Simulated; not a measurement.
# Zn2SnN: a trial structure relaxed, part 2 of 2

The task: take a trial cell of Zn2SnN to zero force and stress.

DFT PBE, scalar-relativistic, plane waves, PAW. The steps go on from the part before.

## (4) Final relaxation

The end of the coarse run is made exact in the group found at a tolerance of 0.06 Å and reduced to its primitive cell.

input.yaml reads:

```yaml
crystal:
  lattice:
    - [5.1508022818, 0.0, 0.0]
    - [0.0, 5.1508022818, 0.0]
    - [0.0, 0.0, 2.8557867464]
  atoms:
    - { symbol: Zn, position: [0.5, 0.0, 0.0] }
    - { symbol: Zn, position: [0.0, 0.5, 0.0] }
    - { symbol: Sn, position: [0.0, 0.0, 0.0] }
    - { symbol: "N", position: [0.5, 0.5, 0.5] }
basis:
  ecutwfc: 420
kpoints:
  mp_grid: { grid: [10, 10, 16] }
hamiltonian:
  xc: pbe
scf:
  occupations: { method: gaussian, width: 0.1 }
output:
  forces: true
  stress: true
  eigenvalues: true
  write_density: true
  write_potential: true
  elf: true
  volumetric_format: npy
relax:
  adjacent_minimum: "off"
  f_tol: 0.01
  max_steps: 80
  cell: { stress_tol: 0.05 }
```

Started as:

```sh
dft run input.yaml --threads 1 --pin off --max-ram 2560MiB --backend cpu --events-out ev --progress --plain --runs-dir out
```

Log:

```text
Warning: RAYON_NUM_THREADS=1 ignored (pool sized by the plan → 1); use --threads N
Engine: dft, aarch64-unknown-linux-gnu
Pseudopotentials: kind: paw
Pseudopotential: Zn, paw, valence charge 12, recommended cutoff 420 eV (normal), Zn.paw
Pseudopotential: Sn, paw, valence charge 14, recommended cutoff 420 eV (normal), Sn.paw
Pseudopotential: N, paw, valence charge 5, recommended cutoff 420 eV (normal), N.paw
Functional definition: PBE
  parameter kappa = 0.804
  parameter beta = 0.06672455060314922
  exchange = pbe_x(kappa = kappa, mu = beta*pi^2/3)
  correlation = pbe_c(beta = beta)
Crystal: 4 atoms, lattice volume = 75.766 Å³
Basis set: ecut = 420 eV, 1481 PW (Γ), exchange–correlation on 72×72×40 points (8 copies of the dense FFT grid, shifted against one another)
Bands: 26, of which v1, the nominal top of the filled ones, is band 22 counted from 1 (21 counted from 0)
Symmetry: 16 space group operations
Space group: P4/mmm (ITA 123), of the structure as read, at distance tolerance 4.2e-5 Å
k-points: 189 of 1600
Non-local potential: Zn, projectors of the file, l = 0: 2, l = 1: 2, l = 2: 3, l = 3: 1
Non-local potential: Sn, projectors of the file, l = 0: 2, l = 1: 2, l = 2: 2, l = 3: 2
Non-local potential: N, projectors of the file, l = 0: 2, l = 1: 2, l = 2: 1
PAW form: soft (Blöchl's): semilocal exchange-correlation on the pseudo side does not see the compensation charge
PAW one-centre angular grid: Zn, 590 points (default); XC on 64 Gauss nodes
PAW one-centre angular grid: Sn, 590 points (default); XC on 64 Gauss nodes
PAW one-centre angular grid: N, 110 points (default); XC on 64 Gauss nodes
Initial density: superposition of atomic densities (neutral atoms: chi_scale 0, normalization atom), corrected by the library's trained network
Initial wavefunctions: pseudopotential atomic-orbital guess
Functional: x = pbe(κ = 0.804, μ = 0.2195149727645171), c = pbe(β = 0.06672455060314922)
SCF iter   1: F=—  HF=-13040.745542 eV  |F-HF|=—  |Δ(HF+E_count)|=         —  Δρ=1.13e-2  dr2=2.19e-1  ethr=1.77e-3  ⟨swp⟩=6.1  Hψ=23421  notcnv=0
preconditioner: auto → Kerker (q_TF=auto, 2.483 Å⁻¹)  [metal: Δε(μ)=0.006 eV  Ē_g=12.381 eV  σ=0.100 eV  W_gap=0.03  n_scr=14 (ndim 8)  ℏωp=28.0 eV  f_vac=0.000  D(μ)=4.44/eV (n_scr^D=38)]
SCF iter   2: F=—  HF=-13040.728894 eV  |F-HF|=—  |Δ(HF+E_count)|=   1.66e-2  Δρ=5.62e-3  dr2=6.03e-2  ethr=5.09e-4  ⟨swp⟩=1.1  Hψ=6437  notcnv=0
SCF iter   3: F=—  HF=-13040.724332 eV  |F-HF|=—  |Δ(HF+E_count)|=   4.56e-3  Δρ=1.90e-3  dr2=2.03e-3  ethr=1.40e-4  ⟨swp⟩=1.5  Hψ=5494  notcnv=0  defer=2
SCF iter   4: F=—  HF=-13040.723194 eV  |F-HF|=—  |Δ(HF+E_count)|=   1.14e-3  Δρ=7.36e-4  dr2=2.99e-4  ethr=4.73e-6  ⟨swp⟩=2.0  Hψ=7296  notcnv=0
SCF iter   5: F=—  HF=-13040.723163 eV  |F-HF|=—  |Δ(HF+E_count)|=   3.08e-5  Δρ=1.74e-4  dr2=6.10e-5  ethr=6.96e-7  ⟨swp⟩=2.0  Hψ=8965  notcnv=0
SCF iter   6: F=—  HF=-13040.723166 eV  |F-HF|=—  |Δ(HF+E_count)|=   2.83e-6  Δρ=9.28e-5  dr2=1.04e-5  ethr=1.42e-7  ⟨swp⟩=2.0  Hψ=8965  notcnv=0
SCF iter   7: F=—  HF=-13040.723165 eV  |F-HF|=—  |Δ(HF+E_count)|=   9.06e-7  Δρ=3.62e-5  dr2=1.28e-6  ethr=2.41e-8  ⟨swp⟩=2.0  Hψ=7413  notcnv=0
SCF iter   8: F=-13040.723165 eV  HF=-13040.723165 eV  |F-HF|=1.68e-8  |Δ(HF+E_count)|=   1.41e-7  Δρ=7.33e-6  dr2=5.14e-8  ethr=2.33e-10  ⟨swp⟩=8.0  Hψ=36353  notcnv=0
SCF 1 converged in 8 iterations: F = -13040.723165 eV  dr2 = 5.14e-8
relax step   1: F+E_penalty+E_count = -13040.72316512 eV  Δ(F+E_penalty+E_count) = +0.000e0 eV  max|allowed force component| = 1.177e-28 eV/Å  Δτ_max = 0.0000 Å  P = -0.751 GPa  Ω = 75.766 Å³  (8 SCF iters, dr2 threshold 1.00e-7 eV, accepted)
Crystal: 4 atoms, lattice volume = 74.129 Å³
Basis set: ecut = 420 eV, 1441 PW (Γ), exchange–correlation on 72×72×40 points (8 copies of the dense FFT grid, shifted against one another)
Initial density: handed on by an earlier stage of this run
Initial wavefunctions: those handed on with the density
iter 1 solved again at ethr=3.12e-5 eV; its pass at ethr=3.10e-3 eV (dr2=1.34e-2 eV) is discarded
SCF iter   1: F=—  HF=-13040.735090 eV  |F-HF|=—  |Δ(HF+E_count)|=         —  Δρ=2.81e-3  dr2=1.35e-2  ethr=3.12e-5  ⟨swp⟩=1.0  Hψ=25489  notcnv=0
preconditioner: auto → Kerker (q_TF=auto, 2.492 Å⁻¹)  [metal: Δε(μ)=0.007 eV  Ē_g=12.385 eV  σ=0.100 eV  W_gap=0.04  n_scr=14 (ndim 8)  ℏωp=28.3 eV  f_vac=0.000  D(μ)=3.67/eV (n_scr^D=38)]
SCF iter   2: F=—  HF=-13040.733991 eV  |F-HF|=—  |Δ(HF+E_count)|=   1.10e-3  Δρ=1.51e-3  dr2=4.50e-3  ethr=3.12e-5  ⟨swp⟩=1.0  Hψ=4914  notcnv=0
SCF iter   3: F=—  HF=-13040.733542 eV  |F-HF|=—  |Δ(HF+E_count)|=   4.49e-4  Δρ=7.87e-4  dr2=3.36e-4  ethr=1.05e-5  ⟨swp⟩=2.4  Hψ=7599  notcnv=0
SCF iter   4: F=—  HF=-13040.733341 eV  |F-HF|=—  |Δ(HF+E_count)|=   2.01e-4  Δρ=2.49e-4  dr2=7.31e-5  ethr=7.81e-7  ⟨swp⟩=2.0  Hψ=7254  notcnv=0
SCF iter   5: F=—  HF=-13040.733344 eV  |F-HF|=—  |Δ(HF+E_count)|=   3.43e-6  Δρ=9.72e-5  dr2=7.45e-6  ethr=1.70e-7  ⟨swp⟩=2.0  Hψ=8012  notcnv=0
SCF iter   6: F=—  HF=-13040.733342 eV  |F-HF|=—  |Δ(HF+E_count)|=   1.92e-6  Δρ=2.88e-5  dr2=6.61e-7  ethr=1.73e-8  ⟨swp⟩=2.0  Hψ=7559  notcnv=0
SCF iter   7: F=-13040.733342 eV  HF=-13040.733342 eV  |F-HF|=2.24e-8  |Δ(HF+E_count)|=   1.01e-7  Δρ=5.79e-6  dr2=2.18e-8  ethr=9.30e-10  ⟨swp⟩=10.4  Hψ=40498  notcnv=0
SCF 2 converged in 7 iterations: F = -13040.733342 eV  dr2 = 2.18e-8
relax step   2: F+E_penalty+E_count = -13040.73334226 eV  Δ(F+E_penalty+E_count) = -1.018e-2 eV  max|allowed force component| = 2.800e-29 eV/Å  Δτ_max = 0.0000 Å  P = +0.376 GPa  Ω = 74.129 Å³  energy of the carried Pulay correction = +1.803e-3 eV  (7 SCF iters, dr2 threshold 4.00e-7 eV, accepted)
Crystal: 4 atoms, lattice volume = 74.472 Å³
Basis set: ecut = 420 eV, 1465 PW (Γ), exchange–correlation on 72×72×40 points (8 copies of the dense FFT grid, shifted against one another)
iter 1 solved again at ethr=4.68e-7 eV; its pass at ethr=3.10e-3 eV (dr2=2.01e-4 eV) is discarded
SCF iter   1: F=—  HF=-13040.733555 eV  |F-HF|=—  |Δ(HF+E_count)|=         —  Δρ=3.32e-4  dr2=1.79e-4  ethr=4.68e-7  ⟨swp⟩=2.0  Hψ=24809  notcnv=0
preconditioner: auto → Kerker (q_TF=auto, 2.490 Å⁻¹)  [metal: Δε(μ)=0.003 eV  Ē_g=12.359 eV  σ=0.100 eV  W_gap=0.01  n_scr=14 (ndim 8)  ℏωp=28.2 eV  f_vac=0.000  D(μ)=3.71/eV (n_scr^D=38)]
SCF iter   2: F=—  HF=-13040.733561 eV  |F-HF|=—  |Δ(HF+E_count)|=   6.26e-6  Δρ=1.68e-4  dr2=5.87e-5  ethr=4.17e-7  ⟨swp⟩=1.0  Hψ=4914  notcnv=0
SCF iter   3: F=—  HF=-13040.733557 eV  |F-HF|=—  |Δ(HF+E_count)|=   4.24e-6  Δρ=1.00e-4  dr2=6.46e-6  ethr=1.36e-7  ⟨swp⟩=2.1  Hψ=6838  notcnv=0
SCF iter   4: F=—  HF=-13040.733553 eV  |F-HF|=—  |Δ(HF+E_count)|=   3.40e-6  Δρ=3.21e-5  dr2=1.14e-6  ethr=1.50e-8  ⟨swp⟩=2.0  Hψ=7537  notcnv=0
iter 5 did not close the SCF: its close was put off for the readings that it lacked (scf_convergence_deferred on its scf_iter line)
SCF iter   5: F=-13040.733553 eV  HF=-13040.733553 eV  |F-HF|=3.62e-8  |Δ(HF+E_count)|=   2.73e-7  Δρ=6.13e-6  dr2=6.65e-8  ethr=2.66e-9  ⟨swp⟩=2.0  Hψ=8058  notcnv=0
SCF iter   6: F=-13040.733553 eV  HF=-13040.733553 eV  |F-HF|=1.17e-9  |Δ(HF+E_count)|=   6.16e-9  Δρ=2.57e-6  dr2=5.42e-9  ethr=1.55e-10  ⟨swp⟩=6.9  Hψ=33664  notcnv=0
SCF 3 converged in 6 iterations: F = -13040.733553 eV  dr2 = 5.42e-9
relax step   3: F+E_penalty+E_count = -13040.73355290 eV  Δ(F+E_penalty+E_count) = -2.106e-4 eV  max|allowed force component| = 2.633e-29 eV/Å  Δτ_max = 0.0000 Å  P = +0.091 GPa  Ω = 74.472 Å³  energy of the carried Pulay correction = +1.406e-3 eV  (6 SCF iters, dr2 threshold 4.00e-7 eV, accepted)
Crystal: 4 atoms, lattice volume = 74.569 Å³
Basis set: ecut = 420 eV, 1449 PW (Γ), exchange–correlation on 72×72×40 points (8 copies of the dense FFT grid, shifted against one another)
iter 1 solved again at ethr=2.80e-8 eV; its pass at ethr=3.10e-3 eV (dr2=1.20e-5 eV) is discarded
SCF iter   1: F=—  HF=-13040.733480 eV  |F-HF|=—  |Δ(HF+E_count)|=         —  Δρ=1.14e-4  dr2=1.31e-5  ethr=2.80e-8  ⟨swp⟩=3.0  Hψ=27990  notcnv=0
preconditioner: auto → Kerker (q_TF=auto, 2.489 Å⁻¹)  [metal: Δε(μ)=0.005 eV  Ē_g=12.353 eV  σ=0.100 eV  W_gap=0.03  n_scr=14 (ndim 8)  ℏωp=28.2 eV  f_vac=0.000  D(μ)=3.66/eV (n_scr^D=38)]
SCF iter   2: F=—  HF=-13040.733498 eV  |F-HF|=—  |Δ(HF+E_count)|=   1.79e-5  Δρ=6.90e-5  dr2=5.32e-6  ethr=2.80e-8  ⟨swp⟩=1.0  Hψ=4914  notcnv=0
SCF iter   3: F=—  HF=-13040.733497 eV  |F-HF|=—  |Δ(HF+E_count)|=   5.50e-7  Δρ=4.81e-5  dr2=1.20e-6  ethr=1.24e-8  ⟨swp⟩=2.0  Hψ=7556  notcnv=0
SCF iter   4: F=—  HF=-13040.733497 eV  |F-HF|=—  |Δ(HF+E_count)|=   8.08e-7  Δρ=9.88e-6  dr2=7.89e-8  ethr=2.80e-9  ⟨swp⟩=2.0  Hψ=7562  notcnv=0
iter 5 did not close the SCF: its close was put off for the readings that it lacked (scf_convergence_deferred on its scf_iter line)
SCF iter   5: F=-13040.733497 eV  HF=-13040.733497 eV  |F-HF|=8.41e-9  |Δ(HF+E_count)|=   8.76e-9  Δρ=3.35e-6  dr2=7.79e-9  ethr=1.83e-10  ⟨swp⟩=2.7  Hψ=8573  notcnv=0
SCF iter   6: F=-13040.733497 eV  HF=-13040.733497 eV  |F-HF|=2.36e-11  |Δ(HF+E_count)|=   1.51e-9  Δρ=8.36e-7  dr2=5.23e-10  ethr=1.81e-11  ⟨swp⟩=6.4  Hψ=32789  notcnv=0
SCF 4 converged in 6 iterations: F = -13040.733497 eV  dr2 = 5.23e-10
relax step   4: F+E_penalty+E_count = -13040.73349661 eV  Δ(F+E_penalty+E_count) = +5.628e-5 eV  max|allowed force component| = 5.305e-29 eV/Å  Δτ_max = 0.0000 Å  P = +0.005 GPa  Ω = 74.569 Å³  energy of the carried Pulay correction = +1.289e-3 eV  (6 SCF iters, dr2 threshold 4.92e-8 eV, accepted)
Initial wavefunctions: pseudopotential atomic-orbital guess (no wavefunctions were taken with the density)
iter 1 solved again at ethr=7.94e-7 eV; its pass at ethr=3.10e-3 eV (dr2=3.41e-4 eV) is discarded
SCF iter   1: F=—  HF=-13040.732343 eV  |F-HF|=—  |Δ(HF+E_count)|=         —  Δρ=5.75e-5  dr2=4.03e-7  ethr=7.94e-7  ⟨swp⟩=2.8  Hψ=34624  notcnv=0
eigensolver tolerance schedule: the retry pair's looser diagonalisation over-reported the residual by 845.11 of it (diagonalisation noise at 0.28 of the residual, at the tolerance the schedule requests for it); recorded, not acted on — ethr = c·dr2/N_el stays at c = 1.0e-1
preconditioner: auto → Kerker (q_TF=auto, 2.489 Å⁻¹)  [metal: Δε(μ)=0.004 eV  Ē_g=12.352 eV  σ=0.100 eV  W_gap=0.02  n_scr=14 (ndim 8)  ℏωp=28.2 eV  f_vac=0.000  D(μ)=3.66/eV (n_scr^D=38)]
SCF iter   2: F=—  HF=-13040.732364 eV  |F-HF|=—  |Δ(HF+E_count)|=   2.13e-5  Δρ=4.34e-5  dr2=4.66e-7  ethr=9.38e-10  ⟨swp⟩=2.8  Hψ=9682  notcnv=0
SCF iter   3: F=—  HF=-13040.732364 eV  |F-HF|=—  |Δ(HF+E_count)|=   4.05e-7  Δρ=1.42e-5  dr2=3.13e-8  ethr=9.38e-10  ⟨swp⟩=2.0  Hψ=7617  notcnv=0
SCF iter   4: F=—  HF=-13040.732364 eV  |F-HF|=—  |Δ(HF+E_count)|=   7.72e-8  Δρ=1.98e-6  dr2=3.86e-9  ethr=7.29e-11  ⟨swp⟩=2.0  Hψ=8075  notcnv=0
SCF iter   5: F=—  HF=-13040.732364 eV  |F-HF|=—  |Δ(HF+E_count)|=   1.75e-9  Δρ=7.70e-7  dr2=1.97e-10  ethr=8.98e-12  ⟨swp⟩=2.0  Hψ=7188  notcnv=0
SCF iter   6: F=-13040.732364 eV  HF=-13040.732364 eV  |F-HF|=3.64e-12  |Δ(HF+E_count)|=  2.95e-10  Δρ=2.25e-7  dr2=3.18e-11  ethr=1.00e-12  ⟨swp⟩=6.5  Hψ=25744  notcnv=0
SCF 5 converged in 6 iterations: F = -13040.732364 eV  dr2 = 3.18e-11
relax step   5: F+E_penalty+E_count = -13040.73236447 eV  Δ(F+E_penalty+E_count) = +1.132e-3 eV  max|allowed force component| = 1.913e-29 eV/Å  Δτ_max = 0.0000 Å  P = -0.011 GPa  Ω = 74.569 Å³  stress off target by 1.97e-2 GPa  SCF on the basis re-selected at this cell (its energy is not comparable with the rows above)  (6 SCF iters)
basis re-selected at this cell: Δ(F+E_penalty+E_count) = +1.132e-3 eV, ΔP = -0.016 GPa vs the last step (what re-selecting the basis moved, of the pressure what is left beyond the Pulay correction that the steps carried, after the strain that the cell walked since its last selection, with what the two solves' SCF thresholds leave and, on support functions, any second-order correction that the steps lacked; it is no measure of the basis error at this ecutwfc). This SCF's stress stands 1.97e-2 GPa from its target on what of the cell is left free (relax.cell.stress_tol is 5.00e-2 GPa) and its largest allowed force component is 1.91e-29 eV/Å (relax.f_tol is 1.00e-2 eV/Å): within both
SCF converged after 6 iterations
Free energy (F): -13040.732364 eV
Harris-Foulkes:  -13040.732364 eV  (|F-HF|=3.64e-12)
Internal energy: -13040.714068 eV  (E = F + TS)
E sigma→0 (E₀):  -13040.723216 eV
Entropy (-TS):   -0.018296 eV (-4.574 meV/atom)
Fermi energy:    7.955412 eV
--- Per-component energies (eV) ---
  E_band       = -66.244088
  E_kinetic    = 566.405065
  E_local      = -4610.696188  (includes V_loc(G=0)·N_el)
  E_nonlocal   = 1240.685053
  E_hartree    = 2085.513727
  E_xc         = -712.321584
  E_vxc        = -269.865799  (∫ρ·V_xc dr)
  E_paw        = -7916.039945  (= ΣΔE_a)
  E_vpaw       = -1163.799008  (= ΣTr[D̂ρ^β])
  E_aug_tail   = -0.000640  (compensation charges beyond the density's cutoff)
  E_ewald      = -3694.259557
  E_smearing   = -0.018296  (= −TS)
  E_closure    = -0.000000  (closes the sum)
  Σ components = -13040.732364   (vs F -13040.732364, Δ=0.00e0)
--- Forces (eV/Å), atoms counted from 1 ---
  atom   1  Zn     0.00000000     0.00000000     0.00000000
  atom   2  Zn    -0.00000000     0.00000000     0.00000000
  atom   3  Sn     0.00000000     0.00000000     0.00000000
  atom   4  N      0.00000000     0.00000000     0.00000000
  max |Σ_I F_I| component: 2.45e-29 eV/Å
--- Stress (GPa, compression-positive) ---
       -0.006386       0.000000       0.000000
        0.000000      -0.006386       0.000000
        0.000000       0.000000      -0.019661
  P = ⅓ Tr σ = -0.0108 GPa (-0.108 kbar)
--- Band table (eV; the first three rows and the last of 189) ---
  k-point 0: bands = ["-13.8221", "-13.4361", "-13.3289", "-13.2304", "-13.2304", "-4.5963", "-2.1876", "0.7566", "0.7682", "1.0488", "1.1916", "1.2789", "1.2846", "1.2846", "1.4438", "1.4438", "1.6170", "4.4226", "4.4226", "5.2393", "7.2504", "7.2504", "7.5254", "9.2378", "14.5255", "14.8853"]
  k-point 1: bands = ["-13.7960", "-13.4347", "-13.3277", "-13.2410", "-13.2410", "-4.5589", "-2.1261", "0.7848", "0.7959", "1.0521", "1.1951", "1.2663", "1.2663", "1.2802", "1.4279", "1.4279", "1.6176", "4.5083", "4.5083", "5.2992", "7.2992", "7.2992", "7.5435", "9.1334", "14.5857", "14.9015"]
  k-point 2: bands = ["-13.7215", "-13.4307", "-13.3242", "-13.2710", "-13.2710", "-4.4503", "-1.9423", "0.8659", "0.8727", "1.0615", "1.2065", "1.2162", "1.2162", "1.2838", "1.3845", "1.3845", "1.6208", "4.7569", "4.7569", "5.4828", "7.4400", "7.4400", "7.5583", "8.8965", "14.0912", "14.7670"]
  k-point 188: bands = ["-13.4998", "-13.4998", "-13.3795", "-13.2950", "-13.1148", "-3.4498", "0.6643", "0.8687", "0.8687", "0.9612", "1.1610", "1.1873", "1.2059", "1.2059", "1.4935", "1.4935", "2.9837", "5.2741", "5.5345", "6.5077", "6.5077", "6.5944", "6.5944", "10.4231", "10.4231", "13.9916"]
--- Relaxed structure (4 steps of the walk, 4 accepted, 1 SCFs on fresh bases) ---
  F+E_penalty+E_count = -13040.73236447 eV   max|allowed force component| = 1.913e-29 eV/Å   (the final SCF, on the basis selected at the relaxed cell)
  cell:  # Å, volume = 74.5695 Å³
    - [5.161456930577888, -5.860889448409017e-35, 0.0]
    - [-5.860889448409017e-35, 5.161456930577888, 0.0]
    - [0.0, 0.0, 2.7990874552478773]
  atoms:
    - { symbol: Zn, position: [0.49999999999999994, 2.4015146334407936e-35, 0.0] }
    - { symbol: Zn, position: [4.376037545968566e-35, 0.49999999999999994, 0.0] }
    - { symbol: Sn, position: [2.7210167228465817e-35, 5.420124730991052e-36, 0.0] }
    - { symbol: N, position: [0.49999999999999994, 0.49999999999999994, 0.4999999999999999] }
```

It took 2.1 min on 1 thread of Arm Neoverse V2, shared host; peak memory 0.57 GiB.

Step by step:

| step | energy from step 1 (eV/cell) | largest force component (eV/Å) | pressure (GPa) | volume (Å³) |
| --- | --- | --- | --- | --- |
| 1 | 0.0000 | 0.0000 | -0.75 | 75.77 |
| 2 | -0.0102 | 0.0000 | 0.38 | 74.13 |
| 3 | -0.0104 | 0.0000 | 0.09 | 74.47 |
| 4 | -0.0103 | 0.0000 | 0.01 | 74.57 |
| 5 | -0.0092 | 0.0000 | -0.01 | 74.57 |

Step 1 is the start. Step 5 repeats the geometry before it on a plane-wave basis chosen anew for that cell, so its energy need not be comparable with the rows above.

|  | before | after | change |
| --- | --- | --- | --- |
| a (Å) | 5.151 | 5.161 | +0.2 % |
| b (Å) | 5.151 | 5.161 | +0.2 % |
| c (Å) | 2.856 | 2.799 | -2.0 % |
| volume (Å³/atom) | 18.94 | 18.64 | -1.6 % |
| shortest distance (Å) | 2.575 | 2.581 | +0.2 % |
| space group (0.01 Å) | P4/mmm | P4/mmm | same |

The run keeps the 16 symmetry operations of the start, so it could not have lowered the symmetry.

Density in a lattice plane of the grid's cell (edges 5.16 and 5.16 Å, at 0.000 of the third edge), which holds Zn and Sn.

Values in e/Å³, 12 rows by 12 columns:
```
 7.14  3.31  0.67  0.30  0.43  2.11  7.83  2.11  0.43  0.30  0.67  3.31
 1.07  0.67  0.29  0.17  0.18  0.35  0.54  0.35  0.18  0.17  0.29  0.67
 0.38  0.30  0.17  0.09  0.08  0.10  0.11  0.10  0.08  0.09  0.17  0.30
 0.64  0.43  0.18  0.08  0.06  0.07  0.08  0.07  0.06  0.08  0.18  0.43
 7.77  2.11  0.35  0.10  0.07  0.08  0.10  0.08  0.07  0.10  0.35  2.11
45.81  7.83  0.54  0.11  0.08  0.10  0.13  0.10  0.08  0.11  0.54  7.83
 7.77  2.11  0.35  0.10  0.07  0.08  0.10  0.08  0.07  0.10  0.35  2.11
 0.64  0.43  0.18  0.08  0.06  0.07  0.08  0.07  0.06  0.08  0.18  0.43
 0.38  0.30  0.17  0.09  0.08  0.10  0.11  0.10  0.08  0.09  0.17  0.30
 1.07  0.67  0.29  0.17  0.18  0.35  0.54  0.35  0.18  0.17  0.29  0.67
 7.14  3.31  0.67  0.30  0.43  2.11  7.83  2.11  0.43  0.30  0.67  3.31
16.64  7.14  1.07  0.38  0.64  7.77 45.81  7.77  0.64  0.38  1.07  7.14
```
Columns run along the first of these edges and rows up along the second, over one cell in 12 and 12 even steps from the bottom left corner. Atoms in the plane (fractional): Zn at (0.50, 0.00), Zn at (0.00, 0.50), Sn at (0.00, 0.00).

ELF in the same plane.

Ten even steps from '0' (0.00) to '9' (0.44):
```
001478975300000357987410
124679975421112457997642
667789975444344457998776
888898754333333345789888
999986432222222223468999
777665321112221112356677
444444211112221111244444
112443211122222111234421
000243221222222212234200
000243222222222222234200
000243221222222212234200
112443211122222111234421
444444211112221111244444
777665321112221112356677
999986432222222223468999
888898754333333345789888
667789975444344457998776
124679975421112457997642
001478975300000357987410
000378975200000257987300
```
Columns run along the first of these edges and rows up along the second, over one cell in 24 and 20 even steps from the bottom left corner. Atoms in the plane (fractional): Zn at (0.50, 0.00), Zn at (0.00, 0.50), Sn at (0.00, 0.00).

Both are smooth fields of the valence electrons: close to the nuclei they are not physical.

Outside the cores ELF peaks at 0.86 in the shell around N, 0.6 Å from N; 0.46 on the Sn–Sn line, 1.4 Å from Sn; 0.45 on the Sn–Zn line, 1.3 Å from Sn.

## (5) Changing settings: ecutwfc 400 eV, mp_grid.grid [12, 12, 20], occupations.method cold, occupations.width 0.3

input.yaml reads:

```yaml
crystal:
  lattice:
    - [5.1614569306, 0.0, 0.0]
    - [0.0, 5.1614569306, 0.0]
    - [0.0, 0.0, 2.7990874552]
  atoms:
    - { symbol: Zn, position: [0.5, 0.0, 0.0] }
    - { symbol: Zn, position: [0.0, 0.5, 0.0] }
    - { symbol: Sn, position: [0.0, 0.0, 0.0] }
    - { symbol: "N", position: [0.5, 0.5, 0.5] }
basis:
  ecutwfc: "400 eV"
kpoints:
  mp_grid: { grid: [12, 12, 20] }
hamiltonian:
  xc: pbe
scf:
  occupations: { method: cold, width: 0.3 }
output:
  forces: true
  eigenvalues: true
  stress: true
```

Started as:

```sh
dft run input.yaml --threads 1 --pin off --max-ram 2560MiB --backend cpu --events-out ev --progress --plain --runs-dir out
```

Log (excerpt; [...] marks lines left out):

```text
Warning: basis.ecutwfc = 400 eV is below the records' recommended 420 eV, and the density's cutoff is lower with it unless basis.ecutrho_ratio is high enough to keep the records' density cutoff: compare with a run at a higher cutoff
Warning: RAYON_NUM_THREADS=1 ignored (pool sized by the plan → 1); use --threads N
[...]
Pseudopotentials: kind: paw
Pseudopotential: Zn, paw, valence charge 12, recommended cutoff 420 eV (normal), Zn.paw
Pseudopotential: Sn, paw, valence charge 14, recommended cutoff 420 eV (normal), Sn.paw
[...]
Entropy (-TS):   -0.011490 eV (-2.872 meV/atom)
Fermi energy:    7.935378 eV
[...]
--- Forces (eV/Å), atoms counted from 1 ---
  atom   1  Zn     0.00000000    -0.00000000    -0.00000000
  atom   2  Zn     0.00000000     0.00000000     0.00000000
  atom   3  Sn     0.00000000     0.00000000     0.00000000
  atom   4  N     -0.00000000    -0.00000000    -0.00000000
[...]
--- Stress (GPa, compression-positive) ---
       -0.460232      -0.000000       0.000000
       -0.000000      -0.460232       0.000000
        0.000000       0.000000       1.081904
  P = ⅓ Tr σ = 0.0538 GPa (0.538 kbar)
--- Band table (eV; the first three rows and the last of 308) ---
[... band rows left out ...]
[...]
```

Wall time 32 s (1 thread of Arm Neoverse V2, shared host); peak memory 0.64 GiB.

```tsv
run	ending	energy change	pressure (GPa)	gap (eV)	force (eV/Å)	cycles	time
step 4	converged	0	0.0	0.00	0.00	-	2.1 min
variant	converged	+5.1 meV/atom (σ→0)	0.1	0.00	0.00	8	32 s
```

Changing the cutoff, k-point mesh and smearing moves the energy by +5.1 meV/atom (σ→0 values). More than one kind of setting changed, and this run alone doesn't tell their shares apart. The log warns that the cutoff is under what these potentials recommend, so the shift holds truncation error. The variant is not converged in its settings.

## (6) Outcome

The summary covers parts 1 to 2. Changes of volume or cell count from the first structure of part 1.

| quantity | value |
| --- | --- |
| symmetry at the end (tolerance 0.05 Å) | space group P4/mmm (No. 123) |
| conventional cell | a = 5.161 Å, b = 5.161 Å, c = 2.799 Å, α = 90.00°, β = 90.00°, γ = 90.00° |
| volume | 18.64 Å³/atom |
| energy over the elements (uncorrected; H, N, O, F and Cl as molecules), grey Sn | +1.39 eV/atom |
| gap on the mesh | none (metal) |

In words: The space group P4/mmm (No. 123) is kept, and the volume per atom grows by 28.1 % from the first guess. The formation energy is positive, so the separate elements lie lower. No finished test with a distortion of lower symmetry is shown, so the end may be a saddle point. The final runs have no spin polarisation, so no magnetic state was tried and one may lie lower.
